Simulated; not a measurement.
**C₈H₁₆O₂Ti: one molecule under many settings**

How do the results and run time of C₈H₁₆O₂Ti respond when the settings are drawn wide?

Method: the settings change from run to run; program: unnamed code, Gaussian basis.

**1. The molecule**

The geometry comes from an earlier relaxation with PBE0-D4 in a triple-zeta def2 set; it is a stationary point, not always the lowest conformer.

SMILES `CC1=CC(C)=[O+][Ti-]([CH3])([CH3])([CH3])[O]1`, 27 atoms, charge 0, spin multiplicity 1.

Atoms are counted from 1 here; the program's logs count them from 0.

Bond lengths: C1–C2 1.495 Å, C1–H12 1.093 Å, C1–H13 1.093 Å, C1–H14 1.089 Å, C2–C3 1.394 Å, C2–O11 1.269 Å, C3–C4 1.394 Å, C3–H15 1.080 Å, C4–C5 1.495 Å, C4–O6 1.269 Å, C5–H16 1.089 Å, C5–H17 1.093 Å, C5–H18 1.093 Å, O6–Ti7 2.010 Å, Ti7–C8 2.093 Å, Ti7–C9 2.064 Å, Ti7–C10 2.093 Å, Ti7–O11 2.010 Å and more. Angles: C2–C1–H12 109.1°, C2–C1–H13 109.1°, C2–C1–H14 112.4°, H12–C1–H13 107.0°, H12–C1–H14 109.6°, H13–C1–H14 109.5°, C1–C2–C3 120.7°, C1–C2–O11 116.0°, C3–C2–O11 123.2°, C2–C3–C4 121.2°, C2–C3–H15 119.3°, C4–C3–H15 119.3°, C3–C4–C5 120.7°, C3–C4–O6 123.2°, C5–C4–O6 116.0°, C4–C5–H16 112.4°, C4–C5–H17 109.1°, C4–C5–H18 109.1° and more.

**2. wB97M-V/def2-mTZVP**

Options: coordinates scaled by 1.12.

in.yaml reads:

```yaml
crystal:
  periodic: [false, false, false]
  atoms:
    - {symbol: C, position_ang: [0.185829, -2.912236, -2.460722]}
    - {symbol: C, position_ang: [-0.217679, -1.781981, -1.293908]}
    - {symbol: C, position_ang: [-1.519609, -1.939623, -0.447450]}
    - {symbol: C, position_ang: [-1.993080, -0.814679, 0.525677]}
    - {symbol: C, position_ang: [-3.478233, -0.915407, 1.291176]}
    - {symbol: O, position_ang: [-1.229766, 0.353533, 0.796212]}
    - {symbol: Ti, position_ang: [0.789446, 1.130941, 0.172709]}
    - {symbol: C, position_ang: [0.964509, 1.738639, 2.429987]}
    - {symbol: C, position_ang: [0.555791, 3.063995, -1.073831]}
    - {symbol: C, position_ang: [3.070293, 0.597318, 0.264326]}
    - {symbol: O, position_ang: [0.673355, -0.682962, -1.155694]}
    - {symbol: H, position_ang: [1.292703, -3.369360, -2.209009]}
    - {symbol: H, position_ang: [0.267541, -2.354675, -3.547096]}
    - {symbol: H, position_ang: [-0.625854, -3.819756, -2.528325]}
    - {symbol: H, position_ang: [-2.228966, -2.903113, -0.627456]}
    - {symbol: H, position_ang: [-4.072908, -1.944126, 1.017012]}
    - {symbol: H, position_ang: [-3.310641, -0.847227, 2.501345]}
    - {symbol: H, position_ang: [-4.160303, 0.048582, 0.969362]}
    - {symbol: H, position_ang: [1.904156, 2.504740, 2.603033]}
    - {symbol: H, position_ang: [-0.085030, 2.295077, 2.738907]}
    - {symbol: H, position_ang: [1.113508, 0.759632, 3.151240]}
    - {symbol: H, position_ang: [-0.339072, 2.953926, -1.905247]}
    - {symbol: H, position_ang: [1.610121, 3.306174, -1.653361]}
    - {symbol: H, position_ang: [0.292050, 4.001330, -0.326821]}
    - {symbol: H, position_ang: [3.715678, 1.522914, 0.740288]}
    - {symbol: H, position_ang: [3.273129, -0.410870, 0.930040]}
    - {symbol: H, position_ang: [3.439019, 0.385386, -0.887160]}
basis:
  gaussian: {orbitals: def2-mTZVP}
hamiltonian: {xc: {name: wB97M-V}}
```

Started as:

```
$ dft run in.yaml --threads 11 --pin off --events-out ev --progress --plain --max-ram 174080MiB --backend cuda --devices 0, --max-vram 75GiB
```

Standard output (excerpt; [...] marks lines left out):

```text
Functional definition: wB97M-V
  name "wB97M-V"
  cite "Mardirossian & Head-Gordon, J. Chem. Phys. 144, 214110 (2016) doi:10.1063/1.4952647"
  cite "Becke, J. Chem. Phys. 107, 8554 (1997) doi:10.1063/1.475007"
  cite "Vydrov & Van Voorhis, J. Chem. Phys. 133, 244103 (2010) doi:10.1063/1.3521275"
  # Of w^i u^j: cxij and so on, Table III.
[...]
  gx(w, u) = 1 - cx + cx01*u + cx10*w
  gss(w, u) = css00 + css04*u^4 + css10*w + css20*w^2 + css43*w^4*u^3
  gos(w, u) = cos00 + cos10*w + (cos20 + cos21*u)*w^2 + (cos60 + cos61*u)*w^6
[...]
      + integral(e_c_pw_mod_opposite_spin*gos(b97_w_opposite, b97_u_opposite)) + vv10(b, c)
2856 factors; their error is unknown
787 factors; integrals over basis functions are off by at most 7.9e-6 eV
[...]
mean field -35755.77430566 eV, -1314.0004695988 hartree, gradient 2.2e-5 eV, S^2 0.000000; 0 other end points of the search recorded, 0 dependent functions left out
reference -35755.77439414 eV, -1314.0004728503 hartree; 51, 51 occupied and 230, 230 virtual orbitals, 2856 factors
Total energy: -35755.77439414 eV, -1314.0004728503 hartree
```

It took 5 s on 1 × H100 with 11 threads of AMD EPYC 7R13, shared host.

**3. RPA/x2c-TZVPPall**

Set apart from the defaults: a grid of angular degree 47, finite nuclei.

in.yaml reads:

```yaml
crystal:
  periodic: [false, false, false]
  atoms:
    - {symbol: C, position_ang: [0.165919, -2.600211, -2.197073]}
    - {symbol: C, position_ang: [-0.194356, -1.591054, -1.155275]}
    - {symbol: C, position_ang: [-1.356794, -1.731807, -0.399509]}
    - {symbol: C, position_ang: [-1.779536, -0.727392, 0.469354]}
    - {symbol: C, position_ang: [-3.105565, -0.817328, 1.152836]}
    - {symbol: O, position_ang: [-1.098006, 0.315654, 0.710903]}
    - {symbol: Ti, position_ang: [0.704863, 1.009768, 0.154205]}
    - {symbol: C, position_ang: [0.861168, 1.552356, 2.169631]}
    - {symbol: C, position_ang: [0.496242, 2.735709, -0.958778]}
    - {symbol: C, position_ang: [2.741333, 0.533320, 0.236005]}
    - {symbol: O, position_ang: [0.601210, -0.609787, -1.031870]}
    - {symbol: H, position_ang: [1.154199, -3.008357, -1.972330]}
    - {symbol: H, position_ang: [0.238876, -2.102388, -3.167050]}
    - {symbol: H, position_ang: [-0.558799, -3.410496, -2.257433]}
    - {symbol: H, position_ang: [-1.990148, -2.592065, -0.560228]}
    - {symbol: H, position_ang: [-3.636525, -1.735827, 0.908046]}
    - {symbol: H, position_ang: [-2.955930, -0.756452, 2.233344]}
    - {symbol: H, position_ang: [-3.714556, 0.043377, 0.865502]}
    - {symbol: H, position_ang: [1.700139, 2.236375, 2.324137]}
    - {symbol: H, position_ang: [-0.075920, 2.049176, 2.445453]}
    - {symbol: H, position_ang: [0.994204, 0.678242, 2.813607]}
    - {symbol: H, position_ang: [-0.302743, 2.637434, -1.701114]}
    - {symbol: H, position_ang: [1.437608, 2.951941, -1.476215]}
    - {symbol: H, position_ang: [0.260759, 3.572616, -0.291805]}
    - {symbol: H, position_ang: [3.317570, 1.359745, 0.660972]}
    - {symbol: H, position_ang: [2.922436, -0.366848, 0.830393]}
    - {symbol: H, position_ang: [3.070553, 0.344095, -0.792107]}
basis:
  gaussian: {orbitals: x2c-TZVPPall, final_grid: {core_spheres: 20, valence_spheres: 16, degree: 47}, nuclear_model: gaussian}
hamiltonian: {xc: {name: HF}}
correlation: {method: rpa}
```

Same command.

Standard output:

```text
Functional definition: HF
  name "HF"
  cite "Fock, Z. Phys. 61, 126 (1930) doi:10.1007/BF01340294"
  parent pbe
  exchange = exact_x
  correlation = 0
3620 factors; integrals over basis functions are off by at most 1.0e-3 eV
mean field evaluation 1: about -35773.6086 eV, gradient 7.6e1 eV
mean field evaluation 2: about -35774.1153 eV, gradient 7.7e1 eV
mean field evaluation 4: about -35787.4634 eV, gradient 1.2e1 eV
mean field evaluation 8: about -35787.9022 eV, gradient 1.2e0 eV
mean field evaluation 16: about -35787.9085 eV, gradient 2.3e-6 eV
mean field -35787.90845794 eV, -1315.1813779135 hartree, gradient 2.3e-6 eV, S^2 0.000000; 0 other end points of the search recorded, 0 dependent functions left out
15 core orbitals not correlated: weight in the atoms' cores, before any rotation towards them, 1.000 or more for the frozen orbitals, at most 0.000 for the correlated occupied ones
reference -35787.90845794 eV, -1315.1813779135 hartree; 36, 36 occupied and 547, 547 virtual orbitals, 3620 factors
Total energy: -35859.61776279 eV, -1317.8166462606 hartree
Relativity: scalar
```

It took 10 s on 1 × H100 with 11 threads of AMD EPYC 7R13, shared host; peak host memory 3.7 GiB.

**4. B2GP-PLYP/6-31G***

This run has multiplicity 3, finite nuclei, the search for lower states set to full.

in.yaml, as its differences from that of step 3:

```diff
@@ -31,4 +31,6 @@
 basis:
-  gaussian: {orbitals: x2c-TZVPPall, final_grid: {core_spheres: 20, valence_spheres: 16, degree: 47}, nuclear_model: gaussian}
-hamiltonian: {xc: {name: HF}}
-correlation: {method: rpa}
+  gaussian: {orbitals: "6-31G*", nuclear_model: gaussian}
+magnetization: {spin_polarized: true, initial_magnetization: 2}
+hamiltonian: {xc: {name: B2GP-PLYP}}
+scf: {lower_state_search: full}
+output: {forces: true}
```

Started as:

```
$ dft run in.yaml --threads 11 --pin off --events-out ev --progress --plain --max-ram 174080MiB --backend cpu
```

Standard output (excerpt; [...] marks lines left out):

```text
Functional definition: B2GP-PLYP
  name "B2GP-PLYP"
  cite "Karton, Tarnopolsky, Lamère, Schatz & Martin, J. Phys. Chem. A 112, 12868 (2008) doi:10.1021/jp801805p"
  cite "Becke, Phys. Rev. A 38, 3098 (1988) doi:10.1103/PhysRevA.38.3098"
  cite "Lee, Yang & Parr, Phys. Rev. B 37, 785 (1988) doi:10.1103/PhysRevB.37.785"
[...]
2280 factors; integrals over basis functions are off by at most 7.8e-4 eV
[...]
mean field -35718.77487848 eV, -1312.6407657288 hartree, gradient 3.1e-6 eV, S^2 2.012762; 11 other end points of the search recorded, 0 dependent functions left out
15 core orbitals not correlated: weight in the atoms' cores, before any rotation towards them, 1.000 or more for the frozen orbitals, at most 0.000 for the correlated occupied ones
reference -35718.77507746 eV, -1312.6407730412 hartree; 37, 35 occupied and 166, 168 virtual orbitals, 2280 factors
[...]
Atom 17 at    -3.714556     0.043377     0.865502 Å, force     0.002542    -0.028849    -0.004450 eV/Å
Atom 18 at     1.700139     2.236375     2.324137 Å, force    -0.071518    -0.123383    -0.029565 eV/Å
Atom 19 at    -0.075920     2.049176     2.445453 Å, force    -0.111955    -0.170541    -0.704933 eV/Å
Atom 20 at     0.994204     0.678242     2.813607 Å, force     0.040945    -0.056492    -0.303760 eV/Å
Atom 21 at    -0.302743     2.637434    -1.701114 Å, force     0.015908     0.062524    -0.007699 eV/Å
Atom 22 at     1.437608     2.951941    -1.476215 Å, force    -0.044068     0.109927    -0.051230 eV/Å
Atom 23 at     0.260759     3.572616    -0.291805 Å, force    -0.016394     0.130636    -0.100985 eV/Å
Atom 24 at     3.317570     1.359745     0.660972 Å, force     0.130254    -0.137823    -0.003868 eV/Å
Atom 25 at     2.922436    -0.366848     0.830393 Å, force    -0.088162     0.058329     0.041421 eV/Å
Atom 26 at     3.070553     0.344095    -0.792107 Å, force    -0.526635     0.119295    -0.056432 eV/Å
Dipole moment:    -0.345789    -0.577756     0.142625 e Å
```

Run time: 75 s. Hardware: 11 threads of AMD EPYC 7R13, shared host.

Largest force 4.279 eV/Å, dipole 3.31 D, ⟨S²⟩ 2.013.

**5. BLYP/def2-TZVPP**

This run has multiplicity 3, atoms shaken by 0.15 Å, D4 dispersion, the search for lower states set to off.

in.yaml reads:

```yaml
crystal:
  periodic: [false, false, false]
  atoms:
    - {symbol: C, position_ang: [0.272570, -2.626567, -2.309511]}
    - {symbol: C, position_ang: [-0.111674, -1.672794, -1.091267]}
    - {symbol: C, position_ang: [-1.539384, -1.626589, -0.514027]}
    - {symbol: C, position_ang: [-1.788972, -0.926662, 0.514597]}
    - {symbol: C, position_ang: [-2.958386, -0.887706, 1.168814]}
    - {symbol: O, position_ang: [-0.987781, 0.273430, 0.892546]}
    - {symbol: Ti, position_ang: [0.604978, 1.007559, 0.401362]}
    - {symbol: C, position_ang: [0.965884, 1.635720, 2.397080]}
    - {symbol: C, position_ang: [0.499486, 2.944191, -0.914876]}
    - {symbol: C, position_ang: [2.937035, 0.256532, -0.031958]}
    - {symbol: O, position_ang: [0.499666, -0.658158, -1.049614]}
    - {symbol: H, position_ang: [1.060845, -3.114659, -1.645535]}
    - {symbol: H, position_ang: [0.261156, -1.946465, -3.102915]}
    - {symbol: H, position_ang: [-0.338920, -3.368210, -2.393252]}
    - {symbol: H, position_ang: [-2.221342, -2.515251, -0.291886]}
    - {symbol: H, position_ang: [-3.695383, -1.755927, 0.901054]}
    - {symbol: H, position_ang: [-3.273896, -0.985991, 2.449833]}
    - {symbol: H, position_ang: [-3.623380, 0.369511, 0.896753]}
    - {symbol: H, position_ang: [1.682751, 2.164358, 2.189873]}
    - {symbol: H, position_ang: [-0.084241, 2.011129, 2.357682]}
    - {symbol: H, position_ang: [1.132063, 0.843159, 2.658005]}
    - {symbol: H, position_ang: [-0.479355, 2.803939, -1.749238]}
    - {symbol: H, position_ang: [1.632413, 2.951884, -1.358551]}
    - {symbol: H, position_ang: [0.412982, 3.628119, -0.026222]}
    - {symbol: H, position_ang: [3.653974, 1.378377, 0.704152]}
    - {symbol: H, position_ang: [2.756058, -0.355997, 0.722576]}
    - {symbol: H, position_ang: [3.265669, 0.231613, -0.724395]}
basis:
  gaussian: {orbitals: def2-TZVPP}
magnetization: {spin_polarized: true, initial_magnetization: 2}
hamiltonian: {xc: {name: BLYP}, dispersion: d4}
scf: {lower_state_search: off}
output: {forces: true}
```

Started as:

```
$ dft run in.yaml --threads 11 --pin off --events-out ev --progress --plain --max-ram 174080MiB --backend cuda --devices 0, --max-vram 75GiB
```

Standard output (excerpt; [...] marks lines left out):

```text
Functional definition: BLYP
  name "BLYP"
  cite "Becke, Phys. Rev. A 38, 3098 (1988) doi:10.1103/PhysRevA.38.3098"
  cite "Lee, Yang & Parr, Phys. Rev. B 37, 785 (1988) doi:10.1103/PhysRevB.37.785"
[...]
3118 factors; their error is unknown
[...]
mean field -35752.13234638 eV, -1313.8666300639 hartree, gradient 2.6e-6 eV, S^2 2.009212; 0 other end points of the search recorded, 0 dependent functions left out
[...]
reference -35752.13295519 eV, -1313.8666524372 hartree; 52, 50 occupied and 546, 548 virtual orbitals, 3118 factors
Total energy: -35753.74104543 eV, -1313.9257486635 hartree
Atom 0 at     0.272570    -2.626567    -2.309511 Å, force     2.966197     2.689979     5.689192 eV/Å
Atom 1 at    -0.111674    -1.672794    -1.091267 Å, force    -6.528115    -3.695695    -2.476626 eV/Å
Atom 2 at    -1.539384    -1.626589    -0.514027 Å, force     2.612637    -5.902664    -2.757157 eV/Å
[...]
Atom 19 at    -0.084241     2.011129     2.357682 Å, force     0.867409     0.035179     0.729439 eV/Å
Atom 20 at     1.132063     0.843159     2.658005 Å, force     2.829488   -15.246438     6.082587 eV/Å
Atom 21 at    -0.479355     2.803939    -1.749238 Å, force     2.939956     0.705830     2.442455 eV/Å
Atom 22 at     1.632413     2.951884    -1.358551 Å, force    -2.803222     0.138666     0.623938 eV/Å
Atom 23 at     0.412982     3.628119    -0.026222 Å, force    -0.333321    -0.172961    -1.118403 eV/Å
Atom 24 at     3.653974     1.378377     0.704152 Å, force    -1.975579    -2.759167    -2.031455 eV/Å
Atom 25 at     2.756058    -0.355997     0.722576 Å, force    -0.437339    -3.392282     2.577526 eV/Å
Atom 26 at     3.265669     0.231613    -0.724395 Å, force    12.559028    -1.878521   -27.156494 eV/Å
Dipole moment:    -0.134495    -0.488728    -0.117797 e Å
Checks for a lower state left out: stability, starts, cluster_reference, orbital_swaps, neighbouring_geometries, increment
```

It took 7.5 s on 1 × H100 with 11 threads of AMD EPYC 7R13, shared host.

Largest force 29.979 eV/Å, dipole 2.50 D, ⟨S²⟩ 2.009.

**6. B97M-V/pcseg-2**

This run has multiplicity 3, restricted open-shell orbitals, relativity set to none, high accuracy.

in.yaml reads:

```yaml
crystal:
  periodic: [false, false, false]
  atoms:
    - {symbol: C, position_ang: [0.165919, -2.600211, -2.197073]}
    - {symbol: C, position_ang: [-0.194356, -1.591054, -1.155275]}
    - {symbol: C, position_ang: [-1.356794, -1.731807, -0.399509]}
    - {symbol: C, position_ang: [-1.779536, -0.727392, 0.469354]}
    - {symbol: C, position_ang: [-3.105565, -0.817328, 1.152836]}
    - {symbol: O, position_ang: [-1.098006, 0.315654, 0.710903]}
    - {symbol: Ti, position_ang: [0.704863, 1.009768, 0.154205]}
    - {symbol: C, position_ang: [0.861168, 1.552356, 2.169631]}
    - {symbol: C, position_ang: [0.496242, 2.735709, -0.958778]}
    - {symbol: C, position_ang: [2.741333, 0.533320, 0.236005]}
    - {symbol: O, position_ang: [0.601210, -0.609787, -1.031870]}
    - {symbol: H, position_ang: [1.154199, -3.008357, -1.972330]}
    - {symbol: H, position_ang: [0.238876, -2.102388, -3.167050]}
    - {symbol: H, position_ang: [-0.558799, -3.410496, -2.257433]}
    - {symbol: H, position_ang: [-1.990148, -2.592065, -0.560228]}
    - {symbol: H, position_ang: [-3.636525, -1.735827, 0.908046]}
    - {symbol: H, position_ang: [-2.955930, -0.756452, 2.233344]}
    - {symbol: H, position_ang: [-3.714556, 0.043377, 0.865502]}
    - {symbol: H, position_ang: [1.700139, 2.236375, 2.324137]}
    - {symbol: H, position_ang: [-0.075920, 2.049176, 2.445453]}
    - {symbol: H, position_ang: [0.994204, 0.678242, 2.813607]}
    - {symbol: H, position_ang: [-0.302743, 2.637434, -1.701114]}
    - {symbol: H, position_ang: [1.437608, 2.951941, -1.476215]}
    - {symbol: H, position_ang: [0.260759, 3.572616, -0.291805]}
    - {symbol: H, position_ang: [3.317570, 1.359745, 0.660972]}
    - {symbol: H, position_ang: [2.922436, -0.366848, 0.830393]}
    - {symbol: H, position_ang: [3.070553, 0.344095, -0.792107]}
basis:
  gaussian: {orbitals: pcseg-2}
magnetization: {spin_polarized: false, initial_magnetization: 2}
hamiltonian: {xc: {name: B97M-V}, pseudopotentials: {relativity: none}}
accuracy: high
output: {forces: true}
```

Same command.

Standard output (excerpt; [...] marks lines left out):

```text
Functional definition: B97M-V
  name "B97M-V"
  cite "Mardirossian & Head-Gordon, J. Chem. Phys. 142, 074111 (2015) doi:10.1063/1.4907719"
  cite "Becke, J. Chem. Phys. 107, 8554 (1997) doi:10.1063/1.475007"
  cite "Vydrov & Van Voorhis, J. Chem. Phys. 133, 244103 (2010) doi:10.1063/1.3521275"
  # Of w^i u^j: cxij and so on, Table III.
[...]
  gx(w, u) = cx00 + cx01*u + cx02*u^2 + (cx10 + cx11*u)*w
  gss(w, u) = css00 + css02*u^2 + css10*w + (css32*w^3 + css42*w^4)*u^2
  gos(w, u) = cos00 + cos01*u + cos03*u^3 + cos10*w + cos32*w^3*u^2
[...]
      + integral(e_c_pw_mod_opposite_spin*gos(b97_w_opposite, b97_u_opposite)) + vv10(b, c)
11130 factors; integrals over basis functions are off by at most 9.7e-8 eV
[...]
mean field -35763.27070285 eV, -1314.2759571141 hartree, gradient 9.6e-8 eV, S^2 2.000000; 11 other end points of the search recorded, 0 dependent functions left out
[...]
Atom 17 at    -3.714556     0.043377     0.865502 Å, force     0.129739    -0.182009     0.074767 eV/Å
Atom 18 at     1.700139     2.236375     2.324137 Å, force    -0.087445    -0.175684    -0.111398 eV/Å
Atom 19 at    -0.075920     2.049176     2.445453 Å, force     0.051547    -0.186342    -0.448616 eV/Å
Atom 20 at     0.994204     0.678242     2.813607 Å, force     0.020186     0.033491    -0.335234 eV/Å
Atom 21 at    -0.302743     2.637434    -1.701114 Å, force     0.147655     0.067383     0.111773 eV/Å
Atom 22 at     1.437608     2.951941    -1.476215 Å, force    -0.175472     0.060178     0.035406 eV/Å
Atom 23 at     0.260759     3.572616    -0.291805 Å, force     0.032523    -0.050513    -0.178239 eV/Å
Atom 24 at     3.317570     1.359745     0.660972 Å, force    -0.203296    -0.116741    -0.004192 eV/Å
Atom 25 at     2.922436    -0.366848     0.830393 Å, force    -0.277139     0.193994    -0.028467 eV/Å
Atom 26 at     3.070553     0.344095    -0.792107 Å, force    -0.464671     0.094378     0.092199 eV/Å
Dipole moment:    -0.305187    -0.621625     0.031696 e Å
```

Run time: 2 min. Hardware: 1 × H100 with 11 threads of AMD EPYC 7R13, shared host; peak host memory 4.5 GiB.

Largest force 3.153 eV/Å, dipole 3.33 D.

[end of part 1 of 2]
